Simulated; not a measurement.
# CH3ClFGeN: single points with varied inputs

Aim: run CH3ClFGeN under a spread of inputs, and see what each costs and gives.

Program: an electronic-structure code, Gaussian basis. Level of theory: the settings change from run to run. These are calculated values, not measurements.

### Step 1. The relaxed structure

An earlier PBE0-D4 in a triple-zeta def2 set relaxation fixed the geometry.

8 atoms, charge 0, spin multiplicity 1.

Atoms are counted from 1 here; the program's logs count them from 0.

Bond lengths: C1–N2 1.260 Å, C1–H6 1.095 Å, C1–H7 1.099 Å, N2–Ge3 1.834 Å, Ge3–F4 1.724 Å, Ge3–Cl5 2.146 Å, Ge3–H8 1.525 Å. Angles: N2–C1–H6 119.0°, N2–C1–H7 124.9°, H6–C1–H7 116.2°, C1–N2–Ge3 121.2°, N2–Ge3–F4 106.0°, N2–Ge3–Cl5 112.2°, N2–Ge3–H8 113.5°, F4–Ge3–Cl5 106.0°, F4–Ge3–H8 108.2°, Cl5–Ge3–H8 110.6°.

Geometry (Å):

```xyz
8
CH3ClFGeN
C     0.51185    0.80416    1.23067
N    -0.18223    0.96633    0.19181
Ge   -0.40173   -0.38920   -1.02420
F    -2.08510   -0.76196   -1.02074
Cl    0.60391   -2.18688   -0.42265
H     0.61625    1.63716    1.93383
H     1.03308   -0.12479    1.49959
H    -0.00383   -0.00183   -2.44411
```

### Step 2. B97M-V/def2-SVP

Input file in.yaml:

```yaml
crystal:
  periodic: [false, false, false]
  atoms:
    - {symbol: C, position_ang: [0.511852, 0.804158, 1.230671]}
    - {symbol: N, position_ang: [-0.182228, 0.966334, 0.191805]}
    - {symbol: Ge, position_ang: [-0.401729, -0.389204, -1.024197]}
    - {symbol: F, position_ang: [-2.085103, -0.761955, -1.020743]}
    - {symbol: Cl, position_ang: [0.603908, -2.186875, -0.422647]}
    - {symbol: H, position_ang: [0.616251, 1.637158, 1.933832]}
    - {symbol: H, position_ang: [1.033079, -0.124790, 1.499589]}
    - {symbol: H, position_ang: [-0.003829, -0.001826, -2.444110]}
basis:
  gaussian: {orbitals: def2-SVP}
hamiltonian: {xc: {name: B97M-V}}
output: {forces: true}
```

Started as:

```sh
dft run in.yaml --threads 4 --pin off --events-out ev --progress --plain --max-ram 10444MiB
```

The log of the run:

```text
Functional definition: B97M-V
  name "B97M-V"
  cite "Mardirossian & Head-Gordon, J. Chem. Phys. 142, 074111 (2015) doi:10.1063/1.4907719"
  cite "Becke, J. Chem. Phys. 107, 8554 (1997) doi:10.1063/1.475007"
  cite "Vydrov & Van Voorhis, J. Chem. Phys. 133, 244103 (2010) doi:10.1063/1.3521275"
  # Of w^i u^j: cxij and so on, Table III.
  parameter cx00 = 1.000
  parameter cx01 = 1.308
  parameter cx02 = 1.901
  parameter cx10 = 0.416
  parameter cx11 = 3.070
  parameter css00 = 1.000
  parameter css02 = -1.855
  parameter css10 = -5.668
  parameter css32 = -20.497
  parameter css42 = -20.364
  parameter cos00 = 1.000
  parameter cos01 = 1.573
  parameter cos03 = -6.298
  parameter cos10 = 2.535
  parameter cos32 = -6.427
  parameter b = 6.0
  parameter c = 0.01
  gx(w, u) = cx00 + cx01*u + cx02*u^2 + (cx10 + cx11*u)*w
  gss(w, u) = css00 + css02*u^2 + css10*w + (css32*w^3 + css42*w^4)*u^2
  gos(w, u) = cos00 + cos01*u + cos03*u^3 + cos10*w + cos32*w^3*u^2
  exchange = spin_sum(e_x_unif_s*gx(b97_w, b97_u_x))
  correlation = spin_sum(e_c_pw_mod_same_spin*gss(b97_w, b97_u_same))
      + integral(e_c_pw_mod_opposite_spin*gos(b97_w_opposite, b97_u_opposite)) + vv10(b, c)
1198 factors; their error is unknown
mean field evaluation 1: about -74299.0737 eV, gradient 5.4e1 eV
mean field evaluation 2: about -74279.4722 eV, gradient 1.1e2 eV
mean field evaluation 4: about -74304.8213 eV, gradient 1.0e1 eV
mean field evaluation 8: about -74305.0704 eV, gradient 2.1e-1 eV
mean field evaluation 16: about -74304.9908 eV, gradient 2.5e-4 eV
mean field -74304.99079066 eV, -2730.6580458250 hartree, gradient 3.2e-5 eV, S^2 0.000000; 0 other end points of the search recorded, 0 dependent functions left out
the calculation of the forces begins
reference -74304.99083646 eV, -2730.6580475082 hartree; 37, 37 occupied and 70, 70 virtual orbitals, 1198 factors
Total energy: -74304.99083646 eV, -2730.6580475082 hartree
Atom 0 at     0.511852     0.804158     1.230671 Å, force    -0.003712     0.034555     0.036166 eV/Å
Atom 1 at    -0.182228     0.966334     0.191805 Å, force    -0.146953     0.038986    -0.255835 eV/Å
Atom 2 at    -0.401729    -0.389204    -1.024197 Å, force     0.021326     0.166514    -0.183418 eV/Å
Atom 3 at    -2.085103    -0.761955    -1.020743 Å, force    -0.145036    -0.017486     0.006094 eV/Å
Atom 4 at     0.603908    -2.186875    -0.422647 Å, force     0.122918    -0.188712     0.090625 eV/Å
Atom 5 at     0.616251     1.637158     1.933832 Å, force     0.052280     0.130237     0.168210 eV/Å
Atom 6 at     1.033079    -0.124790     1.499589 Å, force     0.122133    -0.181566     0.094402 eV/Å
Atom 7 at    -0.003829    -0.001826    -2.444110 Å, force    -0.022957     0.017472     0.043756 eV/Å
Dipole moment:     0.435907     0.215568     0.127201 e Å
```

It took 2.3 s on 4 threads of Intel Xeon 6975P-C, shared host; peak memory 0.25 GiB.

Largest force 0.298 eV/Å, dipole 2.41 D.

### Step 3. MP2/def2-mTZVPP

Set apart from the defaults: atoms shaken by 0.08 Å, correlated electrons set to outside_noble_gas.

Input file in.yaml:

```yaml
crystal:
  periodic: [false, false, false]
  atoms:
    - {symbol: C, position_ang: [0.452358, 0.761235, 1.144510]}
    - {symbol: N, position_ang: [-0.101355, 0.868852, 0.299841]}
    - {symbol: Ge, position_ang: [-0.395889, -0.284883, -1.017105]}
    - {symbol: F, position_ang: [-2.090897, -0.717460, -1.112586]}
    - {symbol: Cl, position_ang: [0.757148, -2.351155, -0.471926]}
    - {symbol: H, position_ang: [0.571619, 1.662055, 1.786355]}
    - {symbol: H, position_ang: [0.968394, -0.166194, 1.535691]}
    - {symbol: H, position_ang: [0.002652, 0.044356, -2.523806]}
basis:
  gaussian: {orbitals: def2-mTZVPP}
hamiltonian: {xc: {name: HF}}
correlation: {method: mp2, electrons: outside_noble_gas}
output: {forces: true}
```

Launched as before.

The log of the run:

```text
Functional definition: HF
  name "HF"
  cite "Fock, Z. Phys. 61, 126 (1930) doi:10.1007/BF01340294"
  parent pbe
  exchange = exact_x
  correlation = 0
1320 factors; integrals over basis functions are off by at most 9.7e-4 eV
mean field evaluation 1: about -74238.3328 eV, gradient 4.7e1 eV
mean field evaluation 2: about -74238.3693 eV, gradient 4.7e1 eV
mean field evaluation 4: about -74242.6666 eV, gradient 3.8e0 eV
mean field evaluation 8: about -74242.7083 eV, gradient 1.2e-1 eV
mean field -74242.70841964 eV, -2728.3692109065 hartree, gradient 8.6e-6 eV, S^2 0.000000; 0 other end points of the search recorded, 0 dependent functions left out
22 core orbitals not correlated: weight in the atoms' cores, before any rotation towards them, 0.964 or more for the frozen orbitals, at most 0.036 for the correlated occupied ones
reference -74242.70841964 eV, -2728.3692109065 hartree; 15, 15 occupied and 108, 108 virtual orbitals, 1320 factors
second order -20.91052571 eV of doubles, -0.00000000 eV of singles
the calculation of the forces begins
Total energy: -74263.61894535 eV, -2729.1376585526 hartree
Atom 0 at     0.452358     0.761235     1.144510 Å, force    21.568561    -3.318393    33.634666 eV/Å
Atom 1 at    -0.101355     0.868852     0.299841 Å, force   -21.536042     4.125859   -33.236609 eV/Å
Atom 2 at    -0.395889    -0.284883    -1.017105 Å, force     0.325278    -3.291327    -2.334526 eV/Å
Atom 3 at    -2.090897    -0.717460    -1.112586 Å, force     0.457223     0.264053     0.260571 eV/Å
Atom 4 at     0.757148    -2.351155    -0.471926 Å, force    -1.093051     2.062168    -0.450902 eV/Å
Atom 5 at     0.571619     1.662055     1.786355 Å, force     0.498239    -0.356786     0.814479 eV/Å
Atom 6 at     0.968394    -0.166194     1.535691 Å, force    -0.070949     0.516918    -0.029543 eV/Å
Atom 7 at     0.002652     0.044356    -2.523806 Å, force    -0.149258    -0.002491     1.341863 eV/Å
Dipole moment:     0.224549     0.628982     0.019926 e Å
```

Wall time 2.5 s (4 threads of Intel Xeon 6975P-C, shared host); peak memory 0.51 GiB.

Largest force 40.094 eV/Å, dipole 3.21 D.

### Step 4. PBE0/def2-mTZVP

Set apart from the defaults: high accuracy.

Input file in.yaml:

```yaml
crystal:
  periodic: [false, false, false]
  atoms:
    - {symbol: C, position_ang: [0.511852, 0.804158, 1.230671]}
    - {symbol: N, position_ang: [-0.182228, 0.966334, 0.191805]}
    - {symbol: Ge, position_ang: [-0.401729, -0.389204, -1.024197]}
    - {symbol: F, position_ang: [-2.085103, -0.761955, -1.020743]}
    - {symbol: Cl, position_ang: [0.603908, -2.186875, -0.422647]}
    - {symbol: H, position_ang: [0.616251, 1.637158, 1.933832]}
    - {symbol: H, position_ang: [1.033079, -0.124790, 1.499589]}
    - {symbol: H, position_ang: [-0.003829, -0.001826, -2.444110]}
basis:
  gaussian: {orbitals: def2-mTZVP}
hamiltonian: {xc: {name: PBE0}}
accuracy: high
output: {forces: true}
```

The command is unchanged.

The log of the run:

```text
Functional definition: PBE0
  name "PBE0"
  cite "Adamo & Barone, J. Chem. Phys. 110, 6158 (1999) doi:10.1063/1.478522"
  cite "Perdew, Burke & Ernzerhof, Phys. Rev. Lett. 77, 3865 (1996) doi:10.1103/PhysRevLett.77.3865"
  parent pbe
  parameter a = 0.25
  parameter kappa = 0.804
  parameter beta = 0.06672455060314922
  exchange = (1 - a)*pbe_x(kappa = kappa, mu = beta*pi^2/3) + a*exact_x
  correlation = pbe_c(beta = beta)
2401 factors; integrals over basis functions are off by at most 1.4e-8 eV
mean field evaluation 1: about -74313.9673 eV, gradient 6.0e1 eV
mean field evaluation 2: about -74302.3508 eV, gradient 9.8e1 eV
mean field evaluation 4: about -74320.2464 eV, gradient 6.8e0 eV
mean field evaluation 8: about -74320.5155 eV, gradient 5.8e-1 eV
mean field evaluation 16: about -74320.5159 eV, gradient 1.3e-4 eV
mean field -74320.51588071 eV, -2731.2285823612 hartree, gradient 5.5e-8 eV, S^2 0.000000; 0 other end points of the search recorded, 0 dependent functions left out
the calculation of the forces begins
reference -74320.51588332 eV, -2731.2285824571 hartree; 37, 37 occupied and 87, 87 virtual orbitals, 2401 factors
Total energy: -74320.51588332 eV, -2731.2285824571 hartree
Atom 0 at     0.511852     0.804158     1.230671 Å, force     0.079282    -0.020155     0.111679 eV/Å
Atom 1 at    -0.182228     0.966334     0.191805 Å, force    -0.076549     0.082871    -0.098579 eV/Å
Atom 2 at    -0.401729    -0.389204    -1.024197 Å, force     0.021515     0.130014    -0.080196 eV/Å
Atom 3 at    -2.085103    -0.761955    -1.020743 Å, force    -0.136581    -0.031196    -0.003231 eV/Å
Atom 4 at     0.603908    -2.186875    -0.422647 Å, force     0.085693    -0.156371     0.030699 eV/Å
Atom 5 at     0.616251     1.637158     1.933832 Å, force     0.003625    -0.032113    -0.010337 eV/Å
Atom 6 at     1.033079    -0.124790     1.499589 Å, force     0.016969     0.027785     0.053687 eV/Å
Atom 7 at    -0.003829    -0.001826    -2.444110 Å, force     0.006046    -0.000836    -0.003722 eV/Å
Dipole moment:     0.472375     0.238439     0.130857 e Å
```

Run time: 3.8 s. Hardware: 4 threads of Intel Xeon 6975P-C, shared host; peak memory 0.57 GiB.

Largest force 0.181 eV/Å, dipole 2.62 D.

### Step 5. PBE0-DH/cc-pVTZ-DK

Set apart from the defaults: charge +1, multiplicity 2, a grid of angular degree 11, the search for lower states set to full.

in.yaml: that of step 4 with these lines changed.

```diff
@@ -12,5 +12,7 @@
 basis:
-  gaussian: {orbitals: def2-mTZVP}
-hamiltonian: {xc: {name: PBE0}}
-accuracy: high
+  gaussian: {orbitals: cc-pVTZ-DK, final_grid: {core_spheres: 5, valence_spheres: 4, degree: 11}}
+total_charge: 1
+magnetization: {spin_polarized: true, initial_magnetization: 1}
+hamiltonian: {xc: {name: PBE0-DH}}
+scf: {lower_state_search: full}
 output: {forces: true}
```

The command is unchanged.

The log of the run:

```text
Functional definition: PBE0-DH
  name "PBE0-DH"
  cite "Brémond & Adamo, J. Chem. Phys. 135, 024106 (2011) doi:10.1063/1.3604569"
  cite "Perdew, Burke & Ernzerhof, Phys. Rev. Lett. 77, 3865 (1996) doi:10.1103/PhysRevLett.77.3865"
  parameter a = 1/2
  parameter c = 1/8
  exchange = (1 - a)*pbe_x + a*exact_x
  correlation = (1 - c)*pbe_c + c*(mp2_os + mp2_ss)
1259 factors; integrals over basis functions are off by at most 7.8e-4 eV
mean field evaluation 1: about -74927.8614 eV, gradient 5.1e1 eV
mean field evaluation 2: about -74927.9832 eV, gradient 5.1e1 eV
mean field evaluation 4: about -74937.5908 eV, gradient 6.8e0 eV
mean field evaluation 8: about -74938.4287 eV, gradient 7.1e-1 eV
mean field evaluation 16: about -74938.4538 eV, gradient 4.8e-2 eV
mean field evaluation 32: about -74938.4539 eV, gradient 9.1e-6 eV
mean field evaluation 64: about -74938.4539 eV, gradient 4.7e-4 eV
mean field evaluation 96: about -74938.4539 eV, gradient 1.5e-2 eV
mean field evaluation 128: about -74938.4539 eV, gradient 4.0e-3 eV
mean field -74938.45388849 eV, -2753.9373852935 hartree, gradient 9.1e-6 eV, S^2 0.770854; 4 other end points of the search recorded, 0 dependent functions left out
17 core orbitals not correlated: weight in the atoms' cores, before any rotation towards them, 1.000 or more for the frozen orbitals, at most 0.000 for the correlated occupied ones
reference -74938.45390925 eV, -2753.9373860566 hartree; 20, 19 occupied and 172, 173 virtual orbitals, 1259 factors
second order -31.88194575 eV of doubles, -0.00000000 eV of singles
the calculation of the forces begins
Total energy: -74942.43915247 eV, -2754.0838410436 hartree
Relativity: scalar
Atom 0 at     0.511852     0.804158     1.230671 Å, force    -1.066125     1.668116    -0.712093 eV/Å
Atom 1 at    -0.182228     0.966334     0.191805 Å, force     2.001893    -0.820419     3.072304 eV/Å
Atom 2 at    -0.401729    -0.389204    -1.024197 Å, force    -1.560618    -2.842327    -3.208216 eV/Å
Atom 3 at    -2.085103    -0.761955    -1.020743 Å, force     1.155005     0.535907     0.401256 eV/Å
Atom 4 at     0.603908    -2.186875    -0.422647 Å, force    -0.427651     1.248112     0.127633 eV/Å
Atom 5 at     0.616251     1.637158     1.933832 Å, force    -0.009057     0.047798     0.044357 eV/Å
Atom 6 at     1.033079    -0.124790     1.499589 Å, force    -0.127989    -0.067059    -0.243970 eV/Å
Atom 7 at    -0.003829    -0.001826    -2.444110 Å, force     0.034543     0.229872     0.518729 eV/Å
Dipole moment:     0.814580     1.067675     0.889407 e Å
```

It took 15 s on 4 threads of Intel Xeon 6975P-C, shared host; peak memory 1 GiB.

Largest force 4.561 eV/Å, ⟨S²⟩ 0.771.

[end of part 1 of 2]
